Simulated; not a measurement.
# Ba: single points about a listed cell, part 2 of 2

A set of self-consistent runs on Ba under random distortions, further strains and shifts, swapped elements, distortions that keep the symmetry, to map its energy surface near the listed cell.

DFT PBE, scalar-relativistic, plane waves, PAW. Earlier steps stand in the parts before.

## Step 9: A run with other settings

input.yaml

```yaml
crystal:
  lattice:
    - [-2.54375, 2.39375, 2.54375]
    - [2.54375, -2.39375, 2.54375]
    - [2.54375, 2.39375, -2.54375]
  atoms:
    - { symbol: Ba, position: [0.0, 0.0, 0.0] }
basis:
  ecutwfc: 420
  ecutrho_ratio: 0
kpoints:
  mp_grid: { grid: [10, 10, 10] }
hamiltonian:
  xc: pbe
scf:
  occupations: { method: gaussian, width: 0.1 }
  max_iter: 100
output:
  forces: true
  eigenvalues: true
  stress: true
```

Command:

```sh
dft run input.yaml --threads 1 --pin off --max-ram 1331MiB --backend cpu --events-out ev --progress --plain --runs-dir out
```

Standard output:

```text
Error: invalid value for `basis.ecutrho_ratio`: must be in [1, 1024]; got 0
```

Run time: 0.05 s. Hardware: 1 thread, shared host; peak memory 0.07 GiB.

## Step 10: What went wrong

The program refused the input before any cycle. The line that matters: «invalid value for `basis.ecutrho_ratio`: must be in [1, 1024]; got 0»

The suspect setting: basis.ecutrho_ratio is 0. The program checks this value's range before starting, and it fails the check.

Remedy: delete basis.ecutrho_ratio (the default then holds).

## Step 11: One element swapped, cell strained: Ba → Sr, first probe

Against the listed cell: Sr takes all sites of Ba, and lengths are scaled by 0.944 as a first guess of the size; strain xx, yy, zz, yz, xz, xy = +3.0, +3.0, +3.0, +0.0, +0.0, +0.0 %.

input.yaml

```yaml
crystal:
  lattice:
    - [-2.4310666279, 2.4310666279, 2.4310666279]
    - [2.4310666279, -2.4310666279, 2.4310666279]
    - [2.4310666279, 2.4310666279, -2.4310666279]
  atoms:
    - { symbol: Sr, position: [0.0, 0.0, 0.0] }
basis:
  ecutwfc: 420
kpoints:
  mp_grid: { grid: [6, 6, 6] }
hamiltonian:
  xc: pbe
scf:
  occupations: { method: gaussian, width: 0.1 }
output:
  forces: true
  stress: true
  eigenvalues: true
```

Command:

```sh
dft run input.yaml --threads 1 --pin off --max-ram 1331MiB --backend cpu --events-out ev --progress --plain --runs-dir out
```

Standard output (excerpt; [...] marks lines left out):

```text
Warning: RAYON_NUM_THREADS=1 ignored (pool sized by the plan → 1); use --threads N
[...]
[... 1 set-up line as earlier in the session ...]
Pseudopotential: Sr, paw, valence charge 10, recommended cutoff 420 eV (normal), Sr.paw
[... 1 set-up line as earlier in the session ...]
[...]
Crystal: 1 atoms, lattice volume = 57.471 Å³
Basis set: ecut = 420 eV, 1157 PW (Γ), exchange–correlation on 60×60×60 points (8 copies of the dense FFT grid, shifted against one another)
Bands: 9, of which v1, the nominal top of the filled ones, is band 5 counted from 1 (4 counted from 0)
[... 2 set-up lines as earlier in the session ...]
k-points: 16 of 216
[...]
SCF iter   1: F=—  HF=-3544.203353 eV  |F-HF|=—  |Δ(HF+E_count)|=         —  Δρ=8.80e-4  dr2=3.21e-4  ethr=1.77e-3  ⟨swp⟩=6.8  Hψ=1233  notcnv=0
[...]
SCF iter   6: F=-3544.204133 eV  HF=-3544.204133 eV  |F-HF|=8.69e-10  |Δ(HF+E_count)|=   5.19e-9  Δρ=1.90e-6  dr2=3.46e-9  ethr=5.88e-10  ⟨swp⟩=4.0  Hψ=777  notcnv=0
[...]
SCF converged after 6 iterations
Free energy (F): -3544.204133 eV
[...]
E sigma→0 (E₀):  -3544.199748 eV
Entropy (-TS):   -0.008772 eV (-8.772 meV/atom)
Fermi energy:    4.806439 eV
[...]
--- Forces (eV/Å), atoms counted from 1 ---
  atom   1  Sr    -0.00000000    -0.00000000    -0.00000000
[...]
--- Stress (GPa, compression-positive) ---
       -0.754053      -0.000000      -0.000000
        0.000000      -0.754053      -0.000000
       -0.000000       0.000000      -0.754053
  P = ⅓ Tr σ = -0.7541 GPa (-7.541 kbar)
--- Band table (eV; the first three rows and the last of 16) ---
  k-point 0: bands = ["-31.8962", "-13.7911", "-13.7911", "-13.7911", "1.2026", "7.1070", "7.1070", "7.1070", "8.3731"]
[...]
```

It took 0.8 s on 1 thread of an Arm CPU, shared host; peak memory 0.26 GiB.

## Step 12: Substitution of an element, cell strained: Ba → Sr

input.yaml: that of step 11 with these lines changed.

```diff
@@ -10,3 +10,3 @@
 kpoints:
-  mp_grid: { grid: [6, 6, 6] }
+  mp_grid: { grid: [12, 12, 12] }
 hamiltonian:
```

Command:

```sh
dft run input.yaml --threads 1 --pin off --max-ram 1331MiB --backend cpu --events-out ev --progress --plain --runs-dir out
```

Standard output (excerpt; [...] marks lines left out):

```text
Warning: RAYON_NUM_THREADS=1 ignored (pool sized by the plan → 1); use --threads N
[...]
[... 3 set-up lines as earlier in the session ...]
[...]
Crystal: 1 atoms, lattice volume = 57.471 Å³
Basis set: ecut = 420 eV, 1157 PW (Γ), exchange–correlation on 60×60×60 points (8 copies of the dense FFT grid, shifted against one another)
Bands: 9, of which v1, the nominal top of the filled ones, is band 5 counted from 1 (4 counted from 0)
[... 2 set-up lines as earlier in the session ...]
k-points: 72 of 1728
[...]
SCF iter   1: F=—  HF=-3544.208489 eV  |F-HF|=—  |Δ(HF+E_count)|=         —  Δρ=7.52e-4  dr2=1.89e-4  ethr=1.77e-3  ⟨swp⟩=6.8  Hψ=5658  notcnv=0
[...]
SCF iter   6: F=-3544.209097 eV  HF=-3544.209097 eV  |F-HF|=2.24e-10  |Δ(HF+E_count)|=   5.31e-9  Δρ=1.81e-6  dr2=1.96e-9  ethr=3.66e-10  ⟨swp⟩=3.9  Hψ=3444  notcnv=0
[...]
SCF converged after 6 iterations
Free energy (F): -3544.209097 eV
[...]
E sigma→0 (E₀):  -3544.205473 eV
Entropy (-TS):   -0.007248 eV (-7.248 meV/atom)
Fermi energy:    4.802052 eV
[...]
--- Forces (eV/Å), atoms counted from 1 ---
  atom   1  Sr    -0.00000000    -0.00000000     0.00000000
[...]
--- Stress (GPa, compression-positive) ---
       -0.677445      -0.000000      -0.000000
        0.000000      -0.677445       0.000000
        0.000000      -0.000000      -0.677445
  P = ⅓ Tr σ = -0.6774 GPa (-6.774 kbar)
--- Band table (eV; the first three rows and the last of 72) ---
  k-point 0: bands = ["-31.8974", "-13.7921", "-13.7921", "-13.7921", "1.2015", "7.1041", "7.1041", "7.1041", "8.3749"]
[...]
```

Run time: 2.3 s. Hardware: 1 thread of an Arm CPU, shared host; peak memory 0.3 GiB.

## Step 13: Summary of results

This closing draws on all 2 parts.

```
step                                                case  energy (meV/atom)  pressure (GPa)  largest force (eV/Å)  gap on the mesh (eV)
                                listed cell, run earlier                  0             0.1                  0.00                  0.00
   2                a distortion that keeps the symmetry              +28.7            -1.0                  0.00                  0.00
   5              random moves and strain, cell strained              +9.3*            -0.4                  0.00                  0.00
   6                a distortion that keeps the symmetry               +8.4             0.7                  0.00                  0.00
   8                      a distortion of lower symmetry              +4.4*             0.2                  0.00                  0.00
  12  substitution of an element, cell strained: Ba → Sr                n/a            -0.7                  0.00                  0.00
```

Energies are counted from the listed cell, with the smearing taken to zero; a star marks another k mesh, which can shift energies by itself, so starred rows don't rank against the others. Other atoms or functionals have another zero of energy (n/a). A gap of 0.00 means none on the mesh at this level.

**Reading.** At the listed geometry the pressure is 0.1 GPa and the largest force 0.00 eV/Å: close to this functional's equilibrium. No comparable point lies below the listed cell. The costliest is step 2, at 29 meV/atom. With one atom in the cell, moving it shifts the whole crystal, so no force arises from that. The distorted cells of the listed formula and level show no gap on the mesh.
